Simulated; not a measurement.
**AlGaPH (singlet): one geometry, many settings at a displaced geometry (v1)**

Aim: run AlGaPH (singlet) at one geometry under a spread of methods and options, and see what each costs and gives.

Method: the settings change from run to run; program: unnamed code, Gaussian basis.

19 further runs of the same task are left out: 3 for a known fault of the program, 7 that didn't finish, 9 set aside as unsound or not needed. Runs told in other sessions of the task aren't counted.

## 1. The system

The geometry is a PBE0/def2-TZVP stationary point (not a proven minimum) with its atoms shifted at random (size 0.040 Å). No spin-orbit coupling is included. The filled d shell of Ga may be among the frozen orbitals whatever the setting's name suggests.

4 atoms, charge 0, spin multiplicity 1.

Atoms are counted from 1 here; the program's logs count them from 0.

Bond lengths: Al1–P3 2.284 Å, Ga2–P3 2.096 Å, Ga2–H4 1.536 Å. Angles: P3–Ga2–H4 178.9°, Al1–P3–Ga2 95.9°.

Geometry (Å):

```xyz
4
charge 0, multiplicity 1
Al   -0.0105    0.6690   -2.1453
Ga   -0.0113    0.1863    1.0750
P     0.0367   -1.0368   -0.6271
H    -0.0661    1.0648    2.3338
```

## 2. CISD/cc-pVDZ

in.yaml

```yaml
crystal:
  periodic: [false, false, false]
  atoms:
    - {symbol: Al, position_ang: [-0.010457, 0.669034, -2.145262]}
    - {symbol: Ga, position_ang: [-0.011290, 0.186280, 1.075004]}
    - {symbol: P, position_ang: [0.036674, -1.036775, -0.627058]}
    - {symbol: H, position_ang: [-0.066103, 1.064775, 2.333802]}
basis:
  gaussian: {orbitals: cc-pVDZ}
correlation: {active_space: {ras: {orbitals: [6, 0, 38], electrons: 12, max_holes: 2, max_particles: 2}, fixed_orbitals: true}}
scf: {lower_state_search: off}
output: {forces: true}
```

Started as:

```bash
$ dft run in.yaml --threads 1 --pin off --events-out ev --progress --plain --max-ram 2393MiB
```

What it wrote:

```text
Functional definition: HF
  name "HF"
  cite "Fock, Z. Phys. 61, 126 (1930) doi:10.1007/BF01340294"
  parent pbe
  exchange = exact_x
  correlation = 0
these checks for a lower state are left out or cut short: starts, cluster_reference, orbital_swaps, neighbouring_geometries, increment
740 factors; integrals over basis functions are off by at most 8.5e-4 eV
mean field evaluation 1: about -68202.0443 eV, gradient 1.9e1 eV
mean field evaluation 2: about -68202.0524 eV, gradient 1.9e1 eV
mean field evaluation 4: about -68203.6858 eV, gradient 1.9e0 eV
mean field evaluation 8: about -68203.7173 eV, gradient 2.0e-3 eV
mean field -68203.71725142 eV, -2506.4403788496 hartree, gradient 2.0e-6 eV, S^2 0.000000; 0 other end points of the search recorded, 0 dependent functions left out
reference -68203.71725142 eV, -2506.4403788496 hartree; 30, 30 occupied and 38, 38 virtual orbitals, 740 factors
state -68209.77537756 eV, -2506.6630108789 hartree
the calculation of the forces begins
Total energy: -68209.77537756 eV, -2506.6630108789 hartree
Atom 0 at    -0.010457     0.669034    -2.145262 Å, force    -0.018277     0.686532    -0.617679 eV/Å
Atom 1 at    -0.011290     0.186280     1.075004 Å, force    -0.028463     0.254885     0.179184 eV/Å
Atom 2 at     0.036674    -1.036775    -0.627058 Å, force     0.044321    -1.100233     0.107188 eV/Å
Atom 3 at    -0.066103     1.064775     2.333802 Å, force     0.002420     0.158817     0.331307 eV/Å
Dipole moment:    -0.008274     0.238165     0.550481 e Å
Checks for a lower state left out: starts, cluster_reference, orbital_swaps, neighbouring_geometries, increment
```

Wall time 4.6 s (1 thread of Arm Neoverse V1, shared host).

From the report: 73,531 determinants.

## 3. CISD/6-31G*

in.yaml

```yaml
crystal:
  periodic: [false, false, false]
  atoms:
    - {symbol: Al, position_ang: [-0.010457, 0.669034, -2.145262]}
    - {symbol: Ga, position_ang: [-0.011290, 0.186280, 1.075004]}
    - {symbol: P, position_ang: [0.036674, -1.036775, -0.627058]}
    - {symbol: H, position_ang: [-0.066103, 1.064775, 2.333802]}
basis:
  gaussian: {orbitals: "6-31G*", fitting: {mean_field: def2-universal-jkfit}}
correlation: {active_space: {ras: {orbitals: [6, 0, 45], electrons: 12, max_holes: 2, max_particles: 2}, fixed_orbitals: true}}
```

Launched as before.

What it wrote:

```text
Functional definition: HF
  name "HF"
  cite "Fock, Z. Phys. 61, 126 (1930) doi:10.1007/BF01340294"
  parent pbe
  exchange = exact_x
  correlation = 0
540 factors; integrals over basis functions are off by at most 7.1e-2 eV
mean field evaluation 1: about -68194.1750 eV, gradient 2.0e1 eV
mean field evaluation 2: about -68195.2284 eV, gradient 1.4e1 eV
mean field evaluation 4: about -68195.9824 eV, gradient 1.2e0 eV
mean field -68195.98961417 eV, -2506.1563934189 hartree, gradient 1.3e-6 eV, S^2 0.000000; 0 other end points of the search recorded, 0 dependent functions left out
reference -68195.98961417 eV, -2506.1563934189 hartree; 30, 30 occupied and 45, 45 virtual orbitals, 540 factors
state -68201.74071424 eV, -2506.3677424482 hartree
Total energy: -68201.74071424 eV, -2506.3677424482 hartree
```

Wall time 2.6 s (1 thread of Arm Neoverse V1, shared host).

From the report: 103,141 determinants.

## 4. MP2 on UHF/STO-3G

in.yaml

```yaml
crystal:
  periodic: [false, false, false]
  atoms:
    - {symbol: Al, position_ang: [-0.010457, 0.669034, -2.145262]}
    - {symbol: Ga, position_ang: [-0.011290, 0.186280, 1.075004]}
    - {symbol: P, position_ang: [0.036674, -1.036775, -0.627058]}
    - {symbol: H, position_ang: [-0.066103, 1.064775, 2.333802]}
basis:
  gaussian: {orbitals: STO-3G}
magnetization: {spin_polarized: true, initial_magnetization: 0}
correlation: {method: mp2, electrons: outside_noble_gas}
```

The command is unchanged.

What it wrote, cut to the lines that bear on the results:

```text
Functional definition: HF
  name "HF"
  cite "Fock, Z. Phys. 61, 126 (1930) doi:10.1007/BF01340294"
  parent pbe
[...]
382 factors; integrals over basis functions are off by at most 1.1e-4 eV
[...]
mean field -67414.40606652 eV, -2477.4337278189 hartree, gradient 1.8e-10 eV, S^2 1.626533; 14 other end points of the search recorded, 0 dependent functions left out
24 core orbitals not correlated: weight in the atoms' cores, before any rotation towards them, 0.138 or more for the frozen orbitals, at most 0.097 for the correlated occupied ones
reference -67414.40606652 eV, -2477.4337278189 hartree; 6, 6 occupied and 7, 7 virtual orbitals, 382 factors
second order -1.55279076 eV of doubles, -0.00000000 eV of singles
Total energy: -67415.95885727 eV, -2477.4907918267 hartree
```

Wall time 9.5 s (1 thread of Arm Neoverse V1, shared host).

From the report: ⟨S²⟩ of the determinant 1.627 (pure singlet: 0.00). The determinant of MP2 (⟨S²⟩ 1.63) is far from a pure spin state, so its energy mixes those of several spin states; that is harmless only where they are near-degenerate.

## 5. BCCD on RHF/STO-3G

in.yaml: that of step 4 with these lines changed.

```diff
@@ -9,3 +9,3 @@
   gaussian: {orbitals: STO-3G}
-magnetization: {spin_polarized: true, initial_magnetization: 0}
-correlation: {method: mp2, electrons: outside_noble_gas}
+magnetization: {spin_polarized: false}
+correlation: {method: bccd, electrons: all}
```

Same command.

What it wrote, cut to the lines that bear on the results:

```text
Functional definition: HF
  name "HF"
  cite "Fock, Z. Phys. 61, 126 (1930) doi:10.1007/BF01340294"
  parent pbe
[...]
382 factors; integrals over basis functions are off by at most 1.1e-4 eV
[...]
mean field -67411.86497434 eV, -2477.3403444037 hartree, gradient 6.1e-6 eV, S^2 0.000000; 0 other end points of the search recorded, 0 dependent functions left out; unrestricted orbitals would lower it
[...]
unrestricted determinant -67414.40606591 eV, -2477.4337277966 hartree, S^2 1.6265
reference -67411.86497434 eV, -2477.3403444037 hartree; 30, 30 occupied and 7, 7 virtual orbitals, 382 factors
second order -4.81700149 eV of doubles, -0.00000000 eV of singles
cycle   1  -4.69038641 eV  change    1.3e-1 eV  update   2.1e-1
[...]
cycle  24  -5.74187049 eV  change   -5.1e-5 eV  update   4.6e-5
WARN: the results are in doubt because among natural orbitals full CI differs from the method by -0.202 eV
Total energy: -67417.60684483 eV, -2477.5513542522 hartree
In doubt: among natural orbitals full CI differs from the method by -0.202 eV
```

It took 12 s on 1 thread of Arm Neoverse V1, shared host.

From the report: correlation -5.7419 eV; largest double amplitude 0.17. The program marks this result as in doubt; its last lines say why.

## 6. BCCD on RHF/6-31G

in.yaml: that of step 5 with these lines changed.

```diff
@@ -8,4 +8,6 @@
 basis:
-  gaussian: {orbitals: STO-3G}
+  gaussian: {orbitals: 6-31G}
 magnetization: {spin_polarized: false}
-correlation: {method: bccd, electrons: all}
+correlation: {method: bccd, electrons: outside_noble_gas, diis_vectors: 2}
+scf: {lower_state_search: full}
+output: {forces: true}
```

The command is unchanged.

What it wrote, cut to the lines that bear on the results:

```text
Functional definition: HF
  name "HF"
  cite "Fock, Z. Phys. 61, 126 (1930) doi:10.1007/BF01340294"
  parent pbe
[...]
563 factors; integrals over basis functions are off by at most 5.9e-4 eV
[...]
mean field -68193.56161245 eV, -2506.0671660013 hartree, gradient 4.5e-6 eV, S^2 0.000000; 0 other end points of the search recorded, 0 dependent functions left out
24 core orbitals not correlated: weight in the atoms' cores, before any rotation towards them, 0.989 or more for the frozen orbitals, at most 0.006 for the correlated occupied ones
reference -68193.56161245 eV, -2506.0671660013 hartree; 6, 6 occupied and 27, 27 virtual orbitals, 563 factors
second order -3.38223763 eV of doubles, -0.00000000 eV of singles
cycle   1  -3.70188383 eV  change   -3.2e-1 eV  update   1.2e-1
[...]
cycle  19  -4.03072130 eV  change    7.0e-7 eV  update   2.0e-6
[...]
Total energy: -68197.59233375 eV, -2506.2152922768 hartree
Atom 0 at    -0.010457     0.669034    -2.145262 Å, force    -0.031423     1.218775    -1.375645 eV/Å
Atom 1 at    -0.011290     0.186280     1.075004 Å, force    -0.026799     0.405121     0.729135 eV/Å
Atom 2 at     0.036674    -1.036775    -0.627058 Å, force     0.066450    -1.884619     0.139278 eV/Å
Atom 3 at    -0.066103     1.064775     2.333802 Å, force    -0.008228     0.260723     0.507232 eV/Å
Dipole moment:    -0.014264     0.404117     0.386045 e Å
```

Run time: 2.9 s. Hardware: 1 thread of Arm Neoverse V1, shared host.

From the report: correlation -4.0307 eV; largest double amplitude 0.07.

## 7. CCSD on RHF/def2-SVPD

in.yaml: that of step 6 with these lines changed.

```diff
@@ -8,6 +8,4 @@
 basis:
-  gaussian: {orbitals: 6-31G}
+  gaussian: {orbitals: def2-SVPD}
 magnetization: {spin_polarized: false}
-correlation: {method: bccd, electrons: outside_noble_gas, diis_vectors: 2}
-scf: {lower_state_search: full}
-output: {forces: true}
+correlation: {method: ccsd, electrons: outside_noble_gas}
```

The command is unchanged.

What it wrote, cut to the lines that bear on the results:

```text
Functional definition: HF
  name "HF"
  cite "Fock, Z. Phys. 61, 126 (1930) doi:10.1007/BF01340294"
  parent pbe
[...]
869 factors; integrals over basis functions are off by at most 1.0e-3 eV
[...]
mean field -68192.82545311 eV, -2506.0401126444 hartree, gradient 2.4e-6 eV, S^2 0.000000; 3 other end points of the search recorded, 0 dependent functions left out; unrestricted orbitals would lower it
24 core orbitals not correlated: weight in the atoms' cores, before any rotation towards them, 0.995 or more for the frozen orbitals, at most 0.003 for the correlated occupied ones
reference -68192.82545311 eV, -2506.0401126444 hartree; 6, 6 occupied and 64, 64 virtual orbitals, 869 factors
second order -6.29178818 eV of doubles, -0.00000000 eV of singles
cycle   1  -6.74444371 eV  change   -4.5e-1 eV  update   1.0e-1
[...]
cycle  12  -7.11431372 eV  change   -1.0e-6 eV  update   8.0e-6
Total energy: -68199.93976682 eV, -2506.3015588513 hartree
```

Run time: 5.5 s. Hardware: 1 thread of Arm Neoverse V1, shared host.

From the report: correlation -7.1143 eV; T1 0.024; largest double amplitude 0.06.

## 8. BCCD on RHF/cc-pVDZ

in.yaml: that of step 7 with these lines changed.

```diff
@@ -8,4 +8,5 @@
 basis:
-  gaussian: {orbitals: def2-SVPD}
+  gaussian: {orbitals: cc-pVDZ}
 magnetization: {spin_polarized: false}
-correlation: {method: ccsd, electrons: outside_noble_gas}
+correlation: {method: bccd, electrons: outside_noble_gas}
+output: {forces: true}
```

Launched as before.

What it wrote, cut to the lines that bear on the results:

```text
Functional definition: HF
  name "HF"
  cite "Fock, Z. Phys. 61, 126 (1930) doi:10.1007/BF01340294"
  parent pbe
[...]
740 factors; integrals over basis functions are off by at most 8.5e-4 eV
[...]
mean field -68203.71725142 eV, -2506.4403788496 hartree, gradient 2.0e-6 eV, S^2 0.000000; 0 other end points of the search recorded, 0 dependent functions left out; unrestricted orbitals would lower it
24 core orbitals not correlated: weight in the atoms' cores, before any rotation towards them, 0.996 or more for the frozen orbitals, at most 0.003 for the correlated occupied ones
reference -68203.71725142 eV, -2506.4403788496 hartree; 6, 6 occupied and 38, 38 virtual orbitals, 740 factors
second order -6.03127921 eV of doubles, -0.00000000 eV of singles
cycle   1  -6.51409168 eV  change   -4.8e-1 eV  update   1.0e-1
[...]
cycle  14  -6.84909542 eV  change   -1.8e-6 eV  update   1.6e-6
[...]
Total energy: -68210.56634684 eV, -2506.6920784639 hartree
Atom 0 at    -0.010457     0.669034    -2.145262 Å, force    -0.019395     0.722897    -0.633117 eV/Å
Atom 1 at    -0.011290     0.186280     1.075004 Å, force    -0.027122     0.285299     0.202410 eV/Å
Atom 2 at     0.036674    -1.036775    -0.627058 Å, force     0.047813    -1.214697     0.034841 eV/Å
Atom 3 at    -0.066103     1.064775     2.333802 Å, force    -0.001296     0.206501     0.395866 eV/Å
Dipole moment:    -0.007887     0.226010     0.506433 e Å
```

Run time: 4.8 s. Hardware: 1 thread of Arm Neoverse V1, shared host.

From the report: correlation -6.8491 eV; largest double amplitude 0.06.

## 9. BCCD on UHF/cc-pVDZ

in.yaml: that of step 8 with these lines changed.

```diff
@@ -9,4 +9,5 @@
   gaussian: {orbitals: cc-pVDZ}
-magnetization: {spin_polarized: false}
+magnetization: {spin_polarized: true, initial_magnetization: 0}
 correlation: {method: bccd, electrons: outside_noble_gas}
+scf: {lower_state_search: light}
 output: {forces: true}
```

Same command.

What it wrote, cut to the lines that bear on the results:

```text
Functional definition: HF
  name "HF"
  cite "Fock, Z. Phys. 61, 126 (1930) doi:10.1007/BF01340294"
  parent pbe
[...]
740 factors; integrals over basis functions are off by at most 8.5e-4 eV
[...]
mean field -68203.72065734 eV, -2506.4405040149 hartree, gradient 2.9e-6 eV, S^2 0.092511; 12 other end points of the search recorded, 0 dependent functions left out
determinant -68203.72065734 eV, -2506.4405040149 hartree, with singles and doubles -68210.57501597 eV, -2506.6923970487 hartree
determinant -68202.00433775 eV, -2506.3774304335 hartree, with singles and doubles -68208.51195702 eV, -2506.6165810304 hartree
determinant -68201.66201005 eV, -2506.3648501226 hartree, with singles and doubles -68207.88881944 eV, -2506.5936811470 hartree
determinant -68201.40453707 eV, -2506.3553881649 hartree, with singles and doubles -68207.91140710 eV, -2506.5945112282 hartree
[...]
24 core orbitals not correlated: weight in the atoms' cores, before any rotation towards them, 0.996 or more for the frozen orbitals, at most 0.003 for the correlated occupied ones
reference -68203.72065734 eV, -2506.4405040149 hartree; 6, 6 occupied and 38, 38 virtual orbitals, 740 factors
second order -5.96476646 eV of doubles, -0.00000000 eV of singles
cycle   1  -6.84839150 eV  change    6.0e-3 eV  update   2.2e-2
[...]
cycle  19  -6.84559958 eV  change    6.6e-8 eV  update   1.1e-7
[...]
Total energy: -68210.56625692 eV, -2506.6920751593 hartree
Atom 0 at    -0.010457     0.669034    -2.145262 Å, force    -0.019394     0.722978    -0.633614 eV/Å
Atom 1 at    -0.011290     0.186280     1.075004 Å, force    -0.027112     0.284924     0.202360 eV/Å
Atom 2 at     0.036674    -1.036775    -0.627058 Å, force     0.047799    -1.214362     0.035376 eV/Å
Atom 3 at    -0.066103     1.064775     2.333802 Å, force    -0.001293     0.206460     0.395878 eV/Å
Dipole moment:    -0.007885     0.225921     0.506594 e Å
```

Wall time 34 s (1 thread of Arm Neoverse V1, shared host); peak memory 0.27 GiB.

From the report: ⟨S²⟩ of the determinant 0.093 (pure singlet: 0.00); correlation -6.8456 eV; largest double amplitude 0.06.

## 10. CCSDT on RHF/6-31G

in.yaml: that of step 9 with these lines changed.

```diff
@@ -8,6 +8,6 @@
 basis:
-  gaussian: {orbitals: cc-pVDZ}
-magnetization: {spin_polarized: true, initial_magnetization: 0}
-correlation: {method: bccd, electrons: outside_noble_gas}
-scf: {lower_state_search: light}
+  gaussian: {orbitals: 6-31G}
+magnetization: {spin_polarized: false}
+correlation: {method: ccsdt, electrons: outside_noble_gas, diis_vectors: 4}
+accuracy: high
 output: {forces: true}
```

The command is unchanged.

What it wrote, cut to the lines that bear on the results:

```text
Functional definition: HF
  name "HF"
  cite "Fock, Z. Phys. 61, 126 (1930) doi:10.1007/BF01340294"
  parent pbe
[...]
1089 factors; integrals over basis functions are off by at most 2.4e-8 eV
[...]
mean field -68193.56196834 eV, -2506.0671790801 hartree, gradient 8.5e-8 eV, S^2 0.000000; 0 other end points of the search recorded, 0 dependent functions left out
24 core orbitals not correlated: weight in the atoms' cores, before any rotation towards them, 0.989 or more for the frozen orbitals, at most 0.006 for the correlated occupied ones
reference -68193.56196834 eV, -2506.0671790801 hartree; 6, 6 occupied and 27, 27 virtual orbitals, 1089 factors
second order -3.38229004 eV of doubles, -0.00000000 eV of singles
cycle   1  -3.70164992 eV  change   -3.2e-1 eV  update   1.3e-1
[...]
cycle  32  -4.27906564 eV  change  -5.8e-11 eV  update  6.2e-10
[...]
Total energy: -68197.84103398 eV, -2506.2244318417 hartree
Atom 0 at    -0.010457     0.669034    -2.145262 Å, force    -0.031757     1.228056    -1.391937 eV/Å
Atom 1 at    -0.011290     0.186280     1.075004 Å, force    -0.028847     0.472326     0.871889 eV/Å
Atom 2 at     0.036674    -1.036775    -0.627058 Å, force     0.070556    -1.990661    -0.006695 eV/Å
Atom 3 at    -0.066103     1.064775     2.333802 Å, force    -0.009952     0.290280     0.526743 eV/Å
Dipole moment:    -0.013084     0.376382     0.353833 e Å
```

It took 38 s on 1 thread of Arm Neoverse V1, shared host; peak memory 0.25 GiB.

From the report: correlation -4.2791 eV; T1 0.032; largest double amplitude 0.06.

## 11. The runs in one table

 † marks a result that the program doubts.

```csv
level,correlated,functions,energy (eV),time
CISD/cc-pVDZ,outside noble gas,68,-68209.7754,4.6 s
CISD/6-31G*,outside noble gas,75,-68201.7407,2.6 s
MP2 on UHF/STO-3G,outside noble gas,37,-67415.9589,9.5 s
BCCD on RHF/STO-3G †,all,37,-67417.6068,12 s
BCCD on RHF/6-31G,outside noble gas,57,-68197.5923,2.9 s
CCSD on RHF/def2-SVPD,outside noble gas,94,-68199.9398,5.5 s
BCCD on RHF/cc-pVDZ,outside noble gas,68,-68210.5663,4.8 s
BCCD on UHF/cc-pVDZ,outside noble gas,68,-68210.5663,34 s
CCSDT on RHF/6-31G,outside noble gas,57,-68197.8410,38 s
```

## 12. Summary of results

| quantity | value |
| --- | --- |
| runs | 9 |
| quickest | CISD/6-31G*, 2.6 s |
| slowest | CCSDT on RHF/6-31G, 38 s |

Total energies in different bases, with other cores or another treatment of relativity can't be set against each other. «valence» and «outside noble gas» are the program's key words; the logs give how many orbitals each freezes, and for Ga to Kr the 3d shell needn't follow the word's plain sense. CCSDT on RHF/6-31G took 14 times as long as CISD/6-31G*; the jobs differ in more than the method.
